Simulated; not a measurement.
# C3N4: one candidate of a structure search, part 3 of 4

Where does this trial cell of C3N4 go when cell and atoms are let free?

DFT PBE, scalar-relativistic, plane waves, PAW. Earlier steps stand in the parts before.

## Step 4: Final relaxation

The end of the coarse run is the new start.

input.yaml

```yaml
crystal:
  lattice:
    - [4.7820944856, 0.0, 0.0]
    - [-2.3910472428, 4.1414153078, 0.0]
    - [0.0, 0.0, 23.8]
  atoms:
    - { symbol: C, position: [0.1567333754, 0.3134667508, 0.2941176471] }
    - { symbol: C, position: [0.6865332492, 0.8432666246, 0.2941176471] }
    - { symbol: C, position: [0.1567333754, 0.8432666246, 0.2941176471] }
    - { symbol: "N", position: [0.3263338282, 0.1631669141, 0.2941176471] }
    - { symbol: "N", position: [0.3333333333, 0.6666666667, 0.2941176471] }
    - { symbol: "N", position: [0.8368330859, 0.1631669141, 0.2941176471] }
    - { symbol: "N", position: [0.8368330859, 0.6736661718, 0.2941176471] }
  periodic: [true, true, false]
basis:
  ecutwfc: 420
kpoints:
  mp_grid: { grid: [6, 6, 1] }
hamiltonian:
  xc: pbe
scf:
  occupations: { method: gaussian, width: 0.02 }
output:
  forces: true
  stress: true
  eigenvalues: true
relax:
  adjacent_minimum: "off"
  f_tol: 0.01
  max_steps: 80
  cell: { stress_2d_tol: 0.02 }
```

Launch:

```sh
$ dft run input.yaml --threads 1 --pin off --max-ram 2048MiB --backend cpu --events-out ev --progress --plain --runs-dir out
```

Log:

```text
Warning: RAYON_NUM_THREADS=1 ignored (pool sized by the plan → 1); use --threads N
Engine: dft, aarch64-unknown-linux-gnu
Pseudopotentials: kind: paw
Pseudopotential: C, paw, valence charge 4, recommended cutoff 420 eV (normal), C.paw
Pseudopotential: N, paw, valence charge 5, recommended cutoff 420 eV (normal), N.paw
Functional definition: PBE
  parameter kappa = 0.804
  parameter beta = 0.06672455060314922
  exchange = pbe_x(kappa = kappa, mu = beta*pi^2/3)
  correlation = pbe_c(beta = beta)
Crystal: 7 atoms, lattice volume = 471.350 Å³
Basis set: ecut = 420 eV, 9049 PW (Γ), exchange–correlation on 64×64×320 points (8 copies of the dense FFT grid, shifted against one another)
Bands: 23, of which v1, the nominal top of the filled ones, is band 16 counted from 1 (15 counted from 0)
Symmetry: 12 space group operations
Space group: P-6m2 (ITA 187), of the structure as read, at distance tolerance 7.8e-5 Å
k-points: 7 of 36 (time reversal used)
Non-local potential: C, projectors of the file, l = 0: 2, l = 1: 2, l = 2: 1
Non-local potential: N, projectors of the file, l = 0: 2, l = 1: 2, l = 2: 1
PAW form: soft (Blöchl's): semilocal exchange-correlation on the pseudo side does not see the compensation charge
PAW one-centre angular grid: C, 110 points (default); XC on 64 Gauss nodes
PAW one-centre angular grid: N, 110 points (default); XC on 64 Gauss nodes
Initial density: superposition of atomic densities (neutral atoms: chi_scale 0, normalization atom), corrected by the library's trained network
Initial wavefunctions: pseudopotential atomic-orbital guess
Functional: x = pbe(κ = 0.804, μ = 0.2195149727645171), c = pbe(β = 0.06672455060314922)
SCF iter   1: F=—  HF=-2286.302680 eV  |F-HF|=—  |Δ(HF+E_count)|=         —  Δρ=6.63e-3  dr2=2.08e-1  ethr=1.77e-3  ⟨swp⟩=10.1  Hψ=1124  notcnv=0  defer=1
preconditioner: auto → Resta (q_TF=auto, 1.743 Å⁻¹)  ε∞=1.4  [insulator: Δε(μ)=1.912 eV  Ē_g=14.562 eV  σ=0.020 eV  W_gap=1.00  n_scr=54 (ndim 8)  ℏωp=9.7 eV  f_vac=0.828  D(μ)=0.00/eV (n_scr^D=0)  ε∞_Penn≈1.4  vacuum switching on, ρ_ref=1.5e-2 e/Å³]
SCF iter   2: F=—  HF=-2286.263451 eV  |F-HF|=—  |Δ(HF+E_count)|=   3.92e-2  Δρ=5.06e-3  dr2=7.36e-2  ethr=6.50e-4  ⟨swp⟩=2.6  Hψ=346  notcnv=0  defer=12
SCF iter   3: F=—  HF=-2286.249183 eV  |F-HF|=—  |Δ(HF+E_count)|=   1.43e-2  Δρ=1.88e-3  dr2=8.14e-3  ethr=2.30e-4  ⟨swp⟩=2.9  Hψ=301  notcnv=0  defer=12
SCF iter   4: F=—  HF=-2286.248988 eV  |F-HF|=—  |Δ(HF+E_count)|=   1.95e-4  Δρ=3.82e-4  dr2=2.37e-4  ethr=2.54e-5  ⟨swp⟩=5.4  Hψ=404  notcnv=0  defer=12
SCF iter   5: F=—  HF=-2286.249481 eV  |F-HF|=—  |Δ(HF+E_count)|=   4.93e-4  Δρ=5.91e-5  dr2=6.30e-6  ethr=7.39e-7  ⟨swp⟩=5.1  Hψ=394  notcnv=0  defer=12
SCF iter   6: F=—  HF=-2286.249520 eV  |F-HF|=—  |Δ(HF+E_count)|=   3.94e-5  Δρ=2.16e-5  dr2=1.81e-6  ethr=1.97e-8  ⟨swp⟩=3.9  Hψ=382  notcnv=0  defer=14
iter 7 did not close the SCF: its close was put off until two iterations running show no level that it waits for move by more than its bar (scf_convergence_deferred on its scf_iter line)
SCF iter   7: F=-2286.249520 eV  HF=-2286.249520 eV  |F-HF|=3.54e-10  |Δ(HF+E_count)|=   8.42e-8  Δρ=4.47e-6  dr2=5.04e-8  ethr=3.13e-10  ⟨swp⟩=21.1  Hψ=1330  notcnv=0
iter 8 did not close the SCF: its close was put off until two iterations running show no level that it waits for move by more than its bar (scf_convergence_deferred on its scf_iter line)
SCF iter   8: F=-2286.249520 eV  HF=-2286.249520 eV  |F-HF|=5.58e-10  |Δ(HF+E_count)|=   1.37e-8  Δρ=1.03e-6  dr2=3.63e-9  ethr=1.57e-10  ⟨swp⟩=6.9  Hψ=764  notcnv=0
SCF iter   9: F=-2286.249520 eV  HF=-2286.249520 eV  |F-HF|=1.36e-10  |Δ(HF+E_count)|=  8.40e-10  Δρ=1.46e-7  dr2=5.97e-11  ethr=1.14e-11  ⟨swp⟩=2.1  Hψ=590  notcnv=0
SCF 1 converged in 9 iterations: F = -2286.249520 eV  dr2 = 5.97e-11
relax step   1: F+E_penalty+E_count = -2286.24952043 eV  Δ(F+E_penalty+E_count) = +0.000e0 eV  max|allowed force component| = 2.081e-3 eV/Å  Δτ_max = 0.0000 Å  P = +0.002 N/m  Ω = 471.350 Å³  fix = [c, alpha, beta]  reactions: c +0.000 N/m  (9 SCF iters, dr2 threshold 1.00e-7 eV, accepted)
Initial density: handed on by an earlier stage of this run
Initial wavefunctions: pseudopotential atomic-orbital guess (no wavefunctions were taken with the density)
iter 1 solved again at ethr=2.66e-7 eV; its pass at ethr=3.10e-3 eV (dr2=8.52e-5 eV) is discarded
SCF iter   1: F=—  HF=-2286.249539 eV  |F-HF|=—  |Δ(HF+E_count)|=         —  Δρ=7.75e-7  dr2=1.19e-9  ethr=2.66e-7  ⟨swp⟩=5.3  Hψ=1853  notcnv=0
eigensolver tolerance schedule: the retry pair's looser diagonalisation over-reported the residual by 71713.22 of it (diagonalisation noise at an unbounded share of the residual, at the tolerance the schedule requests for it); recorded, not acted on — ethr = c·dr2/N_el stays at c = 1.0e-1
preconditioner: auto → Resta (q_TF=auto, 1.743 Å⁻¹)  ε∞=1.4  [insulator: Δε(μ)=1.642 eV  Ē_g=14.654 eV  σ=0.020 eV  W_gap=1.00  n_scr=54 (ndim 8)  ℏωp=9.7 eV  f_vac=0.834  D(μ)=0.00/eV (n_scr^D=0)  ε∞_Penn≈1.4  vacuum switching on, ρ_ref=1.6e-2 e/Å³]
SCF iter   2: F=—  HF=-2286.249520 eV  |F-HF|=—  |Δ(HF+E_count)|=   1.82e-5  Δρ=5.93e-7  dr2=1.28e-9  ethr=3.71e-12  ⟨swp⟩=5.7  Hψ=607  notcnv=0
SCF iter   3: F=—  HF=-2286.249520 eV  |F-HF|=—  |Δ(HF+E_count)|=  2.35e-10  Δρ=2.82e-7  dr2=1.85e-10  ethr=3.71e-12  ⟨swp⟩=3.0  Hψ=301  notcnv=0
SCF iter   4: F=—  HF=-2286.249520 eV  |F-HF|=—  |Δ(HF+E_count)|=  2.27e-11  Δρ=1.83e-7  dr2=7.35e-11  ethr=1.00e-12  ⟨swp⟩=1.0  Hψ=161  notcnv=0
SCF iter   5: F=—  HF=-2286.249520 eV  |F-HF|=—  |Δ(HF+E_count)|=  2.05e-11  Δρ=5.99e-8  dr2=1.46e-11  ethr=1.00e-12  ⟨swp⟩=1.9  Hψ=209  notcnv=0
SCF iter   6: F=-2286.249520 eV  HF=-2286.249520 eV  |F-HF|=2.64e-11  |Δ(HF+E_count)|=  1.36e-12  Δρ=1.61e-8  dr2=3.19e-13  ethr=1.00e-12  ⟨swp⟩=11.4  Hψ=1026  notcnv=0
SCF 2 converged in 6 iterations: F = -2286.249520 eV  dr2 = 3.19e-13
relax step   2: F+E_penalty+E_count = -2286.24952043 eV  Δ(F+E_penalty+E_count) = -7.276e-12 eV  max|allowed force component| = 2.079e-3 eV/Å  Δτ_max = 0.0000 Å  P = +0.002 N/m  Ω = 471.350 Å³  fix = [c, alpha, beta]  reactions: c +0.000 N/m  stress off target by 2.48e-3 N/m on what of the cell is left free  SCF on the basis re-selected at this cell (its energy is not comparable with the rows above)  (6 SCF iters)
basis re-selected at this cell: Δ(F+E_penalty+E_count) = -7.276e-12 eV, ΔP = -0.000 N/m vs the last step (what re-selecting the basis moved, of the pressure what is left beyond the Pulay correction that the steps carried, after the strain that the cell walked since its last selection, with what the two solves' SCF thresholds leave and, on support functions, any second-order correction that the steps lacked; it is no measure of the basis error at this ecutwfc). This SCF's stress stands 2.48e-3 N/m from its target on what of the cell is left free (relax.cell.stress_2d_tol is 2.00e-2 N/m) and its largest allowed force component is 2.08e-3 eV/Å (relax.f_tol is 1.00e-2 eV/Å): within both
SCF converged after 6 iterations
Free energy (F): -2286.249520 eV
Harris-Foulkes:  -2286.249520 eV  (|F-HF|=2.64e-11)
Internal energy: -2286.249520 eV  (E = F + TS)
E sigma→0 (E₀):  -2286.249520 eV
Fermi energy:    -3.697656 eV
--- Per-component energies (eV) ---
  E_band       = -456.206521
  E_kinetic    = 796.583516
  E_local      = -26581.780961  (includes V_loc(G=0)·N_el)
  E_nonlocal   = 265.020388
  E_hartree    = 12819.727590
  E_xc         = -379.529833
  E_vxc        = -477.328175  (∫ρ·V_xc dr)
  E_paw        = -808.249907  (= ΣΔE_a)
  E_vpaw       = -98.156881  (= ΣTr[D̂ρ^β])
  E_aug_tail   = 0.000424  (compensation charges beyond the density's cutoff)
  E_ewald      = 11601.979262
  E_smearing   = -0.000000  (= −TS)
  E_closure    = -0.000000  (closes the sum)
  Σ components = -2286.249520   (vs F -2286.249520, Δ=0.00e0)
--- Forces (eV/Å), atoms counted from 1 ---
  atom   1  C      0.00000000    -0.00207942     0.00000000
  atom   2  C      0.00180083     0.00103971     0.00000000
  atom   3  C     -0.00180083     0.00103971     0.00000000
  atom   4  N      0.00153643     0.00088706     0.00000000
  atom   5  N      0.00000000     0.00000000     0.00000000
  atom   6  N     -0.00153643     0.00088706     0.00000000
  atom   7  N      0.00000000    -0.00177412     0.00000000
  max |Σ_I F_I| component: 3.89e-16 eV/Å
--- 2D stress c σ (N/m, compression-positive) ---
        0.002475      -0.000000       0.000000
        0.000000       0.002475       0.000000
        0.000000       0.000000       0.000000
  P = ½ c Tr σ = 0.0025 N/m
--- Band table (eV; the first three rows and the last of 7) ---
  k-point 0: bands = ["-27.0155", "-22.7346", "-22.4914", "-22.4914", "-18.8797", "-18.8797", "-13.4664", "-12.8723", "-11.2909", "-11.2168", "-11.2168", "-8.1531", "-8.1531", "-7.1674", "-4.5184", "-4.5184", "-2.8769", "-2.8769", "-0.9313 (-0.9315°)", "-0.2153 (-0.2283°)", "0.4524", "0.6946", "1.3949"]
  k-point 1: bands = ["-26.8854", "-23.5374", "-22.5821", "-22.0971", "-18.5837", "-18.3026", "-13.6798", "-12.7067", "-11.9091", "-11.3718", "-10.8325", "-8.8708", "-8.2147", "-6.8924", "-5.0617", "-4.6252", "-2.6928", "-2.3838", "-0.6888 (-0.6891°)", "0.0278 (0.0148°)", "0.6964", "0.9381", "1.6734"]
  k-point 2: bands = ["-26.5308", "-24.4953", "-22.7412", "-21.9681", "-17.9057", "-16.9122", "-14.2816", "-13.3742", "-12.2455", "-11.5816", "-9.9829", "-9.8255", "-8.3301", "-6.7344", "-6.3957", "-4.8452", "-2.3143", "-1.3319", "0.0137 (0.0135°)", "0.7516 (0.7392°)", "1.4078", "1.6644", "1.9174"]
  k-point 6: bands = ["-26.0283", "-25.1966", "-23.3351", "-21.4374", "-17.0735", "-16.2334", "-14.7830", "-13.3586", "-13.0413", "-11.4524", "-10.9750", "-8.8706", "-7.9715", "-7.9274", "-6.2107", "-5.5854", "-2.4972", "0.0328", "1.6222 (1.6222°)", "1.7941 (1.7940°)", "1.9563 (1.9563°)", "2.3424", "2.6678"]
  ° read free of the cell's end (the report's vacuum.weakly_bound_levels)
--- Relaxed structure (1 steps of the walk, 1 accepted, 1 SCFs on fresh bases) ---
  F+E_penalty+E_count = -2286.24952043 eV   max|allowed force component| = 2.079e-3 eV/Å   (the final SCF, on the basis selected at the relaxed cell)
  cell:  # Å, volume = 471.3504 Å³
    - [4.782094485584367, 0.0, 0.0]
    - [-2.3910472427921836, 4.1414153078135385, 0.0]
    - [0.0, 0.0, 23.8]
  atoms:
    - { symbol: C, position: [0.15673337540000004, 0.31346675079999997, 0.2941176471] }
    - { symbol: C, position: [0.6865332492, 0.8432666246, 0.2941176471] }
    - { symbol: C, position: [0.15673337540000004, 0.8432666246, 0.2941176471] }
    - { symbol: N, position: [0.3263338282, 0.1631669141, 0.2941176471] }
    - { symbol: N, position: [0.33333333333333337, 0.6666666666666667, 0.2941176471] }
    - { symbol: N, position: [0.8368330858999999, 0.1631669141, 0.2941176471] }
    - { symbol: N, position: [0.8368330858999999, 0.6736661718000001, 0.2941176471] }
```

Run time: 15 s. Hardware: 1 thread of Arm Neoverse V2, shared host; peak memory 0.48 GiB.

Step by step:

| step | energy from step 1 (eV/cell) | largest force component (eV/Å) | area (Å²) |
| --- | --- | --- | --- |
| 1 | 0.0000 | 0.0021 | 19.805 |
| 2 | 0.0000 | 0.0021 | 19.805 |

Step 1 is the start. The plane-wave basis is chosen anew at step 2, where the geometry repeats and the energy can jump.

|  | before | after |
| --- | --- | --- |
| a (Å) | 4.782 | 4.782 |
| b (Å) | 4.782 | 4.782 |
| γ (°) | 120.0 | 120.0 |
| area (Å²/atom) | 2.83 | 2.83 |
| thickness between outermost nuclei (Å) | 0.00 | 0.00 |
| shortest distance (Å) | 1.326 | 1.326 |
| layer group | p-6m2 (No. 78) | p-6m2 (No. 78) |

[end of part 3 of 4]
